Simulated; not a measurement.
# C₄H₂F₄: a spread of methods and bases

Aim: run C₄H₂F₄ under a spread of inputs, and see what each costs and gives.

Computed with an electronic-structure code, Gaussian basis. Level: the settings change from run to run.

### Step 1. The relaxed structure

An earlier PBE0-D4 in a triple-zeta def2 set relaxation fixed the geometry.

SMILES `FC1=C(F)[C@@H](F)[C@@H]1F`, 10 atoms, charge 0, spin multiplicity 1.

Atoms are counted from 1 here; the program's logs count them from 0.

Bond lengths: F1–C2 1.308 Å, C2–C3 1.331 Å, C2–C7 1.491 Å, C3–F4 1.308 Å, C3–C5 1.491 Å, C5–F6 1.371 Å, C5–C7 1.555 Å, C5–H9 1.092 Å, C7–F8 1.371 Å, C7–H10 1.092 Å. Angles: F1–C2–C3 135.4°, F1–C2–C7 130.3°, C3–C2–C7 94.3°, C2–C3–F4 135.4°, C2–C3–C5 94.3°, F4–C3–C5 130.3°, C3–C5–F6 115.4°, C3–C5–C7 85.6°, C3–C5–H9 117.5°, F6–C5–C7 115.0°, F6–C5–H9 108.7°, C7–C5–H9 113.3°, C2–C7–C5 85.6°, C2–C7–F8 115.4°, C2–C7–H10 117.5°, C5–C7–F8 115.0°, C5–C7–H10 113.3°, F8–C7–H10 108.7°.

As a file:

```mol
C4H2F4
  3D, bonds by distance, orders not assigned

 10 10  0  0  0  0  0  0  0  0999 V2000
    0.3561   -2.3274    0.6250 F   0  0
    0.0697   -1.0943    0.2940 C   0  0
   -1.0255   -0.4493   -0.1005 C   0  0
   -2.2896   -0.7580   -0.2378 F   0  0
   -0.3172    0.8427   -0.3294 C   0  0
   -0.7484    1.8938    0.4388 F   0  0
    0.9446    0.1102    0.2089 C   0  0
    1.9849    0.0196   -0.6802 F   0  0
   -0.2118    1.1839   -1.3615 H   0  0
    1.3204    0.5275    1.1455 H   0  0
  1  2  8  0
  2  3  8  0
  3  4  8  0
  3  5  8  0
  5  6  8  0
  5  7  8  0
  7  8  8  0
  5  9  8  0
  7 10  8  0
  2  7  8  0
M  END
```

### Step 2. B2PLYP/ANO-RCC-VTZP

Set apart from the defaults: unrestricted orbitals, relativity set to scalar, the search for lower states set to light.

Input file in.yaml:

```yaml
crystal:
  periodic: [false, false, false]
  atoms:
    - {symbol: F, position_ang: [0.356114, -2.327366, 0.625018]}
    - {symbol: C, position_ang: [0.069729, -1.094274, 0.293971]}
    - {symbol: C, position_ang: [-1.025531, -0.449311, -0.100523]}
    - {symbol: F, position_ang: [-2.289634, -0.758025, -0.237802]}
    - {symbol: C, position_ang: [-0.317247, 0.842717, -0.329372]}
    - {symbol: F, position_ang: [-0.748416, 1.893817, 0.438783]}
    - {symbol: C, position_ang: [0.944636, 0.110153, 0.208890]}
    - {symbol: F, position_ang: [1.984934, 0.019620, -0.680156]}
    - {symbol: H, position_ang: [-0.211842, 1.183861, -1.361453]}
    - {symbol: H, position_ang: [1.320356, 0.527510, 1.145545]}
basis:
  gaussian: {orbitals: ANO-RCC-VTZP}
magnetization: {spin_polarized: true, initial_magnetization: 0}
hamiltonian: {xc: {name: B2PLYP}, pseudopotentials: {relativity: scalar}}
scf: {lower_state_search: light}
```

Started as:

```console
dft run in.yaml --threads 4 --pin off --events-out ev --progress --plain --max-ram 11315MiB
```

Log:

```text
Functional definition: B2PLYP
  name "B2PLYP"
  cite "Grimme, J. Chem. Phys. 124, 034108 (2006) doi:10.1063/1.2148954"
  cite "Becke, Phys. Rev. A 38, 3098 (1988) doi:10.1103/PhysRevA.38.3098"
  cite "Lee, Yang & Parr, Phys. Rev. B 37, 785 (1988) doi:10.1103/PhysRevB.37.785"
  parameter a = 0.53
  parameter c = 0.27
  exchange = (1 - a)*b88_x + a*exact_x
  correlation = (1 - c)*lyp_c + c*(mp2_os + mp2_ss)
1617 factors; integrals over basis functions are off by at most 1.0e-3 eV
mean field evaluation 1: about -15037.8789 eV, gradient 2.7e1 eV
mean field evaluation 2: about -15038.0176 eV, gradient 2.7e1 eV
mean field evaluation 4: about -15040.3243 eV, gradient 4.3e0 eV
mean field evaluation 8: about -15040.3853 eV, gradient 9.4e-2 eV
mean field evaluation 16: about -15040.3853 eV, gradient 1.2e-5 eV
mean field -15040.38534750 eV, -552.7239667811 hartree, gradient 7.1e-6 eV, S^2 0.000000; 0 other end points of the search recorded, 0 dependent functions left out
8 core orbitals not correlated: weight in the atoms' cores, before any rotation towards them, 1.000 or more for the frozen orbitals, at most 0.000 for the correlated occupied ones
reference -15040.38555843 eV, -552.7239745326 hartree; 23, 23 occupied and 237, 237 virtual orbitals, 1617 factors
second order -52.78276288 eV of doubles, -0.00000000 eV of singles
Total energy: -15054.63690440 eV, -553.2477018374 hartree
Relativity: scalar
```

Wall time 22 s (4 threads of Arm Neoverse V1, shared host); peak memory 1.2 GiB.

⟨S²⟩ 0.000.

### Step 3. rPW86-PBE/cc-pVTZ

This run has D3(BJ) with three-body dispersion, relativity set to scalar.

in.yaml: that of step 2 with these lines changed.

```diff
@@ -14,5 +14,4 @@
 basis:
-  gaussian: {orbitals: ANO-RCC-VTZP}
-magnetization: {spin_polarized: true, initial_magnetization: 0}
-hamiltonian: {xc: {name: B2PLYP}, pseudopotentials: {relativity: scalar}}
-scf: {lower_state_search: light}
+  gaussian: {orbitals: cc-pVTZ}
+hamiltonian: {xc: {name: rPW86-PBE}, dispersion: d3bjatm, pseudopotentials: {relativity: scalar}}
+output: {forces: true}
```

Same command.

Log (excerpt; [...] marks lines left out):

```text
Functional definition: rPW86-PBE
  name "rPW86-PBE"
  cite "Murray, Lee & Langreth, J. Chem. Theory Comput. 5, 2754 (2009) doi:10.1021/ct900365q"
  cite "Perdew, Burke & Ernzerhof, Phys. Rev. Lett. 77, 3865 (1996) doi:10.1103/PhysRevLett.77.3865"
  parent pbe
[...]
1360 factors; their error is unknown
[...]
mean field -15088.22713577 eV, -554.4821200720 hartree, gradient 3.5e-5 eV, S^2 0.000000; 0 other end points of the search recorded, 0 dependent functions left out
[...]
reference -15088.22721799 eV, -554.4821230934 hartree; 31, 31 occupied and 237, 237 virtual orbitals, 1360 factors
Total energy: -15088.42382809 eV, -554.4893483815 hartree
Relativity: scalar
Atom 0 at     0.356114    -2.327366     0.625018 Å, force     0.276031    -1.162196     0.310753 eV/Å
Atom 1 at     0.069729    -1.094274     0.293971 Å, force     0.064824     0.476073    -0.008368 eV/Å
Atom 2 at    -1.025531    -0.449311    -0.100523 Å, force     0.399162     0.255241    -0.083397 eV/Å
Atom 3 at    -2.289634    -0.758025    -0.237802 Å, force    -1.194167    -0.285315    -0.128763 eV/Å
Atom 4 at    -0.317247     0.842717    -0.329372 Å, force     0.092707    -0.261293    -0.607684 eV/Å
Atom 5 at    -0.748416     1.893817     0.438783 Å, force    -0.373431     0.893374     0.602323 eV/Å
Atom 6 at     0.944636     0.110153     0.208890 Å, force    -0.205236     0.083495     0.629628 eV/Å
Atom 7 at     1.984934     0.019620    -0.680156 Å, force     0.892859    -0.074122    -0.705168 eV/Å
Atom 8 at    -0.211842     1.183861    -1.361453 Å, force     0.031310     0.020714    -0.098777 eV/Å
Atom 9 at     1.320356     0.527510     1.145545 Å, force     0.015941     0.054026     0.089454 eV/Å
Dipole moment:    -0.001469    -0.002301     0.000314 e Å
```

Wall time 6.5 s (4 threads of Arm Neoverse V1, shared host); peak memory 0.42 GiB.

Largest force 1.235 eV/Å, dipole 0.01 D.

### Step 4. r2SCAN/aug-cc-pVDZ

This run has unrestricted orbitals, D3(BJ) dispersion.

in.yaml: that of step 3 with these lines changed.

```diff
@@ -14,4 +14,4 @@
 basis:
-  gaussian: {orbitals: cc-pVTZ}
-hamiltonian: {xc: {name: rPW86-PBE}, dispersion: d3bjatm, pseudopotentials: {relativity: scalar}}
-output: {forces: true}
+  gaussian: {orbitals: aug-cc-pVDZ}
+magnetization: {spin_polarized: true, initial_magnetization: 0}
+hamiltonian: {xc: {name: r2SCAN}, dispersion: d3bj}
```

Same command.

Log (excerpt; [...] marks lines left out):

```text
Warning: the engine holds no damping parameters fitted to this dispersion correction and functional, so the run takes those fitted to r2scan beside the three-body term, which d3bj leaves out (hamiltonian.dispersion, under Limitations)
Functional definition: r2SCAN
  name "r2SCAN"
  cite "Furness, Kaplan, Ning, Perdew & Sun, J. Phys. Chem. Lett. 11, 8208 (2020) doi:10.1021/acs.jpclett.0c02405"
  cite "Furness, Kaplan, Ning, Perdew & Sun, J. Phys. Chem. Lett. 11, 9248 (2020) doi:10.1021/acs.jpclett.0c03077"
  parent r2scan
[...]
1772 factors; their error is unknown
[...]
mean field -15040.87844617 eV, -552.7420878232 hartree, gradient 6.8e-5 eV, S^2 0.000000; 0 other end points of the search recorded, 0 dependent functions left out
reference -15040.87847639 eV, -552.7420889337 hartree; 31, 31 occupied and 171, 171 virtual orbitals, 1772 factors
Total energy: -15040.93132842 eV, -552.7440312100 hartree
```

Wall time 9.5 s (4 threads of Arm Neoverse V1, shared host); peak memory 0.43 GiB.

⟨S²⟩ 0.000.

### Step 5. B2PLYP/def2-TZVPP

Options: multiplicity 3.

in.yaml: that of step 4 with these lines changed.

```diff
@@ -14,4 +14,4 @@
 basis:
-  gaussian: {orbitals: aug-cc-pVDZ}
-magnetization: {spin_polarized: true, initial_magnetization: 0}
-hamiltonian: {xc: {name: r2SCAN}, dispersion: d3bj}
+  gaussian: {orbitals: def2-TZVPP}
+magnetization: {spin_polarized: true, initial_magnetization: 2}
+hamiltonian: {xc: {name: B2PLYP}}
```

Launched as before.

Log (excerpt; [...] marks lines left out):

```text
Functional definition: B2PLYP
  name "B2PLYP"
  cite "Grimme, J. Chem. Phys. 124, 034108 (2006) doi:10.1063/1.2148954"
  cite "Becke, Phys. Rev. A 38, 3098 (1988) doi:10.1103/PhysRevA.38.3098"
  cite "Lee, Yang & Parr, Phys. Rev. B 37, 785 (1988) doi:10.1103/PhysRevB.37.785"
[...]
1797 factors; integrals over basis functions are off by at most 9.4e-4 eV
[...]
mean field -15024.17324136 eV, -552.1281828695 hartree, gradient 8.9e-6 eV, S^2 2.013462; 0 other end points of the search recorded, 0 dependent functions left out
8 core orbitals not correlated: weight in the atoms' cores, before any rotation towards them, 1.000 or more for the frozen orbitals, at most 0.000 for the correlated occupied ones
reference -15024.17338363 eV, -552.1281880978 hartree; 24, 22 occupied and 244, 246 virtual orbitals, 1797 factors
second order -50.87856290 eV of doubles, -0.00000000 eV of singles
Total energy: -15037.91059561 eV, -552.6330213268 hartree
```

Wall time 14 s (4 threads of Arm Neoverse V1, shared host); peak memory 1.1 GiB.

⟨S²⟩ 2.013.

### Step 6. PBEsol/x2c-TZVPPall

This run has density fitting with cc-pVTZ-jkfit, D3(BJ) dispersion.

in.yaml: that of step 5 with these lines changed.

```diff
@@ -14,4 +14,4 @@
 basis:
-  gaussian: {orbitals: def2-TZVPP}
-magnetization: {spin_polarized: true, initial_magnetization: 2}
-hamiltonian: {xc: {name: B2PLYP}}
+  gaussian: {orbitals: x2c-TZVPPall, fitting: {mean_field: cc-pVTZ-jkfit}}
+hamiltonian: {xc: {name: PBEsol}, dispersion: d3bj}
+output: {forces: true}
```

The command is unchanged.

Log (excerpt; [...] marks lines left out):

```text
Functional definition: PBEsol
  name "PBEsol"
  cite "Perdew et al., Phys. Rev. Lett. 100, 136406 (2008) doi:10.1103/PhysRevLett.100.136406"
  cite "Perdew, Burke & Ernzerhof, Phys. Rev. Lett. 77, 3865 (1996) doi:10.1103/PhysRevLett.77.3865"
  parent pbesol
[...]
692 factors; integrals over basis functions are off by at most 8.3e-1 eV
[...]
mean field -14999.22807273 eV, -551.2114648310 hartree, gradient 3.8e-5 eV, S^2 0.000000; 0 other end points of the search recorded, 0 dependent functions left out
[...]
reference -14999.22810343 eV, -551.2114659591 hartree; 31, 31 occupied and 245, 245 virtual orbitals, 692 factors
Total energy: -14999.29825344 eV, -551.2140439244 hartree
Relativity: scalar
Atom 0 at     0.356114    -2.327366     0.625018 Å, force     0.106176    -0.414969     0.100033 eV/Å
Atom 1 at     0.069729    -1.094274     0.293971 Å, force     0.412954    -0.106478     0.166072 eV/Å
Atom 2 at    -1.025531    -0.449311    -0.100523 Å, force    -0.292184     0.296553    -0.189858 eV/Å
Atom 3 at    -2.289634    -0.758025    -0.237802 Å, force    -0.428601    -0.093147    -0.036104 eV/Å
Atom 4 at    -0.317247     0.842717    -0.329372 Å, force    -0.043276    -0.138761     0.084039 eV/Å
Atom 5 at    -0.748416     1.893817     0.438783 Å, force    -0.143069     0.329063     0.225278 eV/Å
Atom 6 at     0.944636     0.110153     0.208890 Å, force    -0.114650    -0.110544    -0.053120 eV/Å
Atom 7 at     1.984934     0.019620    -0.680156 Å, force     0.330849    -0.032796    -0.262317 eV/Å
Atom 8 at    -0.211842     1.183861    -1.361453 Å, force     0.066902     0.105686    -0.350546 eV/Å
Atom 9 at     1.320356     0.527510     1.145545 Å, force     0.104900     0.165393     0.316523 eV/Å
Dipole moment:     0.001919     0.003042    -0.000359 e Å
```

Wall time 2.9 s (4 threads of Arm Neoverse V1, shared host); peak memory 0.41 GiB.

Largest force 0.458 eV/Å, dipole 0.02 D.

### Step 7. B97/cc-pVTZ

in.yaml: that of step 6 with these lines changed.

```diff
@@ -14,4 +14,3 @@
 basis:
-  gaussian: {orbitals: x2c-TZVPPall, fitting: {mean_field: cc-pVTZ-jkfit}}
-hamiltonian: {xc: {name: PBEsol}, dispersion: d3bj}
-output: {forces: true}
+  gaussian: {orbitals: cc-pVTZ}
+hamiltonian: {xc: {name: B97}}
```

Same command.

Log (excerpt; [...] marks lines left out):

```text
Functional definition: B97
  name "B97"
  cite "Becke, J. Chem. Phys. 107, 8554 (1997) doi:10.1063/1.475007"
[...]
      + integral(e_c_pw_opposite_spin*poly(b97_u_opposite, cos0, cos1, cos2))
1360 factors; their error is unknown
[...]
mean field -15046.32653930 eV, -552.9423015528 hartree, gradient 6.2e-5 eV, S^2 0.000000; 0 other end points of the search recorded, 0 dependent functions left out
reference -15046.32655702 eV, -552.9423022042 hartree; 31, 31 occupied and 237, 237 virtual orbitals, 1360 factors
Total energy: -15046.32655702 eV, -552.9423022042 hartree
```

Run time: 6.5 s. Hardware: 4 threads of Arm Neoverse V1, shared host; peak memory 0.61 GiB.

### Step 8. PBE/pcseg-2

Options: charge -1, multiplicity 2, relativity set to scalar.

in.yaml: that of step 7 with these lines changed.

```diff
@@ -14,3 +14,6 @@
 basis:
-  gaussian: {orbitals: cc-pVTZ}
-hamiltonian: {xc: {name: B97}}
+  gaussian: {orbitals: pcseg-2}
+total_charge: -1
+magnetization: {spin_polarized: true, initial_magnetization: 1}
+hamiltonian: {xc: {name: PBE}, pseudopotentials: {relativity: scalar}}
+output: {forces: true}
```

The command is unchanged.

Log (excerpt; [...] marks lines left out):

```text
Functional definition: PBE
  name "PBE"
  cite "Perdew, Burke & Ernzerhof, Phys. Rev. Lett. 77, 3865 (1996) doi:10.1103/PhysRevLett.77.3865"
  parent pbe
[...]
1364 factors; their error is unknown
[...]
mean field -15046.17241528 eV, -552.9366375995 hartree, gradient 1.2e-5 eV, S^2 0.751392; 7 other end points of the search recorded, 0 dependent functions left out
[...]
reference -15046.17246227 eV, -552.9366393264 hartree; 32, 31 occupied and 236, 237 virtual orbitals, 1364 factors
Total energy: -15046.17246227 eV, -552.9366393264 hartree
Relativity: scalar
Atom 0 at     0.356114    -2.327366     0.625018 Å, force     0.360068    -2.506291     1.153326 eV/Å
Atom 1 at     0.069729    -1.094274     0.293971 Å, force     2.999095     0.868299    -0.914234 eV/Å
Atom 2 at    -1.025531    -0.449311    -0.100523 Å, force    -0.418166     3.201497     0.403085 eV/Å
Atom 3 at    -2.289634    -0.758025    -0.237802 Å, force    -2.527509    -0.911350    -0.723887 eV/Å
Atom 4 at    -0.317247     0.842717    -0.329372 Å, force    -0.621450    -1.998364    -0.404151 eV/Å
Atom 5 at    -0.748416     1.893817     0.438783 Å, force    -0.459878     1.655216     0.726977 eV/Å
Atom 6 at     0.944636     0.110153     0.208890 Å, force    -1.472951    -1.304572     0.819088 eV/Å
Atom 7 at     1.984934     0.019620    -0.680156 Å, force     1.597800     0.139197    -0.952560 eV/Å
Atom 8 at    -0.211842     1.183861    -1.361453 Å, force     0.143526     0.458313    -0.459757 eV/Å
Atom 9 at     1.320356     0.527510     1.145545 Å, force     0.399466     0.398056     0.352113 eV/Å
Dipole moment:    -0.304307    -0.479802     0.060305 e Å
```

Wall time 13 s (4 threads of Arm Neoverse V1, shared host); peak memory 0.6 GiB.

Largest force 3.254 eV/Å, ⟨S²⟩ 0.751.

### Step 9. wB97X-V/6-31G*

Set apart from the defaults: coordinates scaled by 0.96.

Input file in.yaml:

```yaml
crystal:
  periodic: [false, false, false]
  atoms:
    - {symbol: F, position_ang: [0.341869, -2.234271, 0.600018]}
    - {symbol: C, position_ang: [0.066939, -1.050503, 0.282212]}
    - {symbol: C, position_ang: [-0.984509, -0.431339, -0.096502]}
    - {symbol: F, position_ang: [-2.198048, -0.727704, -0.228290]}
    - {symbol: C, position_ang: [-0.304557, 0.809008, -0.316197]}
    - {symbol: F, position_ang: [-0.718480, 1.818065, 0.421232]}
    - {symbol: C, position_ang: [0.906851, 0.105747, 0.200534]}
    - {symbol: F, position_ang: [1.905536, 0.018835, -0.652950]}
    - {symbol: H, position_ang: [-0.203368, 1.136507, -1.306995]}
    - {symbol: H, position_ang: [1.267542, 0.506409, 1.099723]}
basis:
  gaussian: {orbitals: "6-31G*"}
hamiltonian: {xc: {name: wB97X-V}}
output: {forces: true}
```

Same command.

Log (excerpt; [...] marks lines left out):

```text
Functional definition: wB97X-V
  name "wB97X-V"
  cite "Mardirossian & Head-Gordon, Phys. Chem. Chem. Phys. 16, 9904 (2014) doi:10.1039/C3CP54374A"
  cite "Becke, J. Chem. Phys. 107, 8554 (1997) doi:10.1063/1.475007"
  cite "Vydrov & Van Voorhis, J. Chem. Phys. 133, 244103 (2010) doi:10.1063/1.3521275"
[...]
      + integral(e_c_pw_opposite_spin*poly(b97_u_opposite, cos0, cos1)) + vv10(b, c)
1145 factors; integrals over basis functions are off by at most 9.8e-4 eV
234 factors; integrals over basis functions are off by at most 2.1e-6 eV
[...]
mean field -15039.58487661 eV, -552.6945500187 hartree, gradient 7.7e-5 eV, S^2 0.000000; 0 other end points of the search recorded, 0 dependent functions left out
[...]
reference -15039.58487576 eV, -552.6945499872 hartree; 31, 31 occupied and 93, 93 virtual orbitals, 1145 factors
Total energy: -15039.58487576 eV, -552.6945499872 hartree
Atom 0 at     0.341869    -2.234271     0.600018 Å, force     1.002339    -4.074361     1.124048 eV/Å
Atom 1 at     0.066939    -1.050503     0.282212 Å, force     0.990226    -0.413906     0.429912 eV/Å
Atom 2 at    -0.984509    -0.431339    -0.096502 Å, force    -0.846543     0.640138    -0.457870 eV/Å
Atom 3 at    -2.198048    -0.727704    -0.228290 Å, force    -4.204897    -0.975324    -0.489351 eV/Å
Atom 4 at    -0.304557     0.809008    -0.316197 Å, force     0.211396     0.531301    -0.888509 eV/Å
Atom 5 at    -0.718480     1.818065     0.421232 Å, force    -1.085827     2.634196     1.856347 eV/Å
Atom 6 at     0.906851     0.105747     0.200534 Å, force     0.484002     0.564891     0.750261 eV/Å
Atom 7 at     1.905536     0.018835    -0.652950 Å, force     2.617034    -0.219299    -2.159894 eV/Å
Atom 8 at    -0.203368     1.136507    -1.306995 Å, force     0.276005     0.515540    -1.907472 eV/Å
Atom 9 at     1.267542     0.506409     1.099723 Å, force     0.556264     0.796824     1.742527 eV/Å
Dipole moment:    -0.007530    -0.011860     0.001516 e Å
```

It took 6.5 s on 4 threads of Arm Neoverse V1, shared host; peak memory 0.37 GiB.

Largest force 4.344 eV/Å, dipole 0.07 D.

### Step 10. RPBE/def2-SVPD

Options: unrestricted orbitals, a grid of angular degree 23.

Input file in.yaml:

```yaml
crystal:
  periodic: [false, false, false]
  atoms:
    - {symbol: F, position_ang: [0.356114, -2.327366, 0.625018]}
    - {symbol: C, position_ang: [0.069729, -1.094274, 0.293971]}
    - {symbol: C, position_ang: [-1.025531, -0.449311, -0.100523]}
    - {symbol: F, position_ang: [-2.289634, -0.758025, -0.237802]}
    - {symbol: C, position_ang: [-0.317247, 0.842717, -0.329372]}
    - {symbol: F, position_ang: [-0.748416, 1.893817, 0.438783]}
    - {symbol: C, position_ang: [0.944636, 0.110153, 0.208890]}
    - {symbol: F, position_ang: [1.984934, 0.019620, -0.680156]}
    - {symbol: H, position_ang: [-0.211842, 1.183861, -1.361453]}
    - {symbol: H, position_ang: [1.320356, 0.527510, 1.145545]}
basis:
  gaussian: {orbitals: def2-SVPD, final_grid: {core_spheres: 8, valence_spheres: 7, degree: 23}}
magnetization: {spin_polarized: true, initial_magnetization: 0}
hamiltonian: {xc: {name: RPBE}}
output: {forces: true}
```

Launched as before.

Log (excerpt; [...] marks lines left out):

```text
Functional definition: RPBE
  name "RPBE"
  cite "Hammer, Hansen & Nørskov, Phys. Rev. B 59, 7413 (1999) doi:10.1103/PhysRevB.59.7413"
  cite "Perdew, Burke & Ernzerhof, Phys. Rev. Lett. 77, 3865 (1996) doi:10.1103/PhysRevLett.77.3865"
[...]
1544 factors; their error is unknown
[...]
mean field -15034.52363743 eV, -552.5085529095 hartree, gradient 5.1e-5 eV, S^2 0.000000; 0 other end points of the search recorded, 0 dependent functions left out
[...]
reference -15034.52368299 eV, -552.5085545837 hartree; 31, 31 occupied and 157, 157 virtual orbitals, 1544 factors
Total energy: -15034.52368299 eV, -552.5085545837 hartree
Atom 0 at     0.356114    -2.327366     0.625018 Å, force     0.260410    -1.100346     0.297081 eV/Å
Atom 1 at     0.069729    -1.094274     0.293971 Å, force     0.603357    -0.200451     0.246812 eV/Å
Atom 2 at    -1.025531    -0.449311    -0.100523 Å, force    -0.467738     0.414024    -0.273489 eV/Å
Atom 3 at    -2.289634    -0.758025    -0.237802 Å, force    -1.130549    -0.271479    -0.124600 eV/Å
Atom 4 at    -0.317247     0.842717    -0.329372 Å, force     0.024192    -0.090361    -0.263627 eV/Å
Atom 5 at    -0.748416     1.893817     0.438783 Å, force    -0.358212     0.881495     0.571970 eV/Å
Atom 6 at     0.944636     0.110153     0.208890 Å, force    -0.061423     0.031396     0.270638 eV/Å
Atom 7 at     1.984934     0.019620    -0.680156 Å, force     0.879080    -0.059997    -0.675103 eV/Å
Atom 8 at    -0.211842     1.183861    -1.361453 Å, force     0.050936     0.178875    -0.551796 eV/Å
Atom 9 at     1.320356     0.527510     1.145545 Å, force     0.199946     0.216844     0.502113 eV/Å
Dipole moment:     0.001989     0.003155    -0.000371 e Å
```

Wall time 2.4 s (4 threads of Arm Neoverse V1, shared host); peak memory 0.27 GiB.

Largest force 1.169 eV/Å, dipole 0.02 D, ⟨S²⟩ 0.000.

### Step 11. All runs side by side

| level | charge | multiplicity | geometry | functions | energy (eV) | time |
| --- | --- | --- | --- | --- | --- | --- |
| B2PLYP/ANO-RCC-VTZP | 0 | 1 | relaxed | 268 | -15054.637 | 22 s |
| rPW86-PBE/cc-pVTZ | 0 | 1 | relaxed | 268 | -15088.424 | 6.5 s |
| r2SCAN/aug-cc-pVDZ | 0 | 1 | relaxed | 202 | -15040.931 | 9.5 s |
| B2PLYP/def2-TZVPP | 0 | 3 | relaxed | 276 | -15037.911 | 14 s |
| PBEsol/x2c-TZVPPall | 0 | 1 | relaxed | 276 | -14999.298 | 2.9 s |
| B97/cc-pVTZ | 0 | 1 | relaxed | 268 | -15046.327 | 6.5 s |
| PBE/pcseg-2 | -1 | 2 | relaxed | 268 | -15046.172 | 13 s |
| wB97X-V/6-31G* | 0 | 1 | scaled | 124 | -15039.585 | 6.5 s |
| RPBE/def2-SVPD | 0 | 1 | relaxed | 188 | -15034.524 | 2.4 s |

### Step 12. Results

| quantity | value |
| --- | --- |
| runs | 9 |
| quickest | RPBE/def2-SVPD, 2.4 s |
| slowest | B2PLYP/ANO-RCC-VTZP, 22 s |
| spread of total energies, same state and geometry | 89.1 eV |
| dipole, same state and geometry | 0.01 to 0.02 D |

What this shows: B2PLYP/ANO-RCC-VTZP took 9 times as long as RPBE/def2-SVPD. The jobs differ in tasks and options as well as level. Total energies at one charge and spin differ by 89 eV between levels, so only differences within one level mean anything. At the PBE0-D4/def2-TZVP geometry and in the same state, the sound runs without point charges leave forces up to 1.23 eV/Å (rPW86-PBE/cc-pVTZ), against 4.3 eV/Å where the atoms were moved.
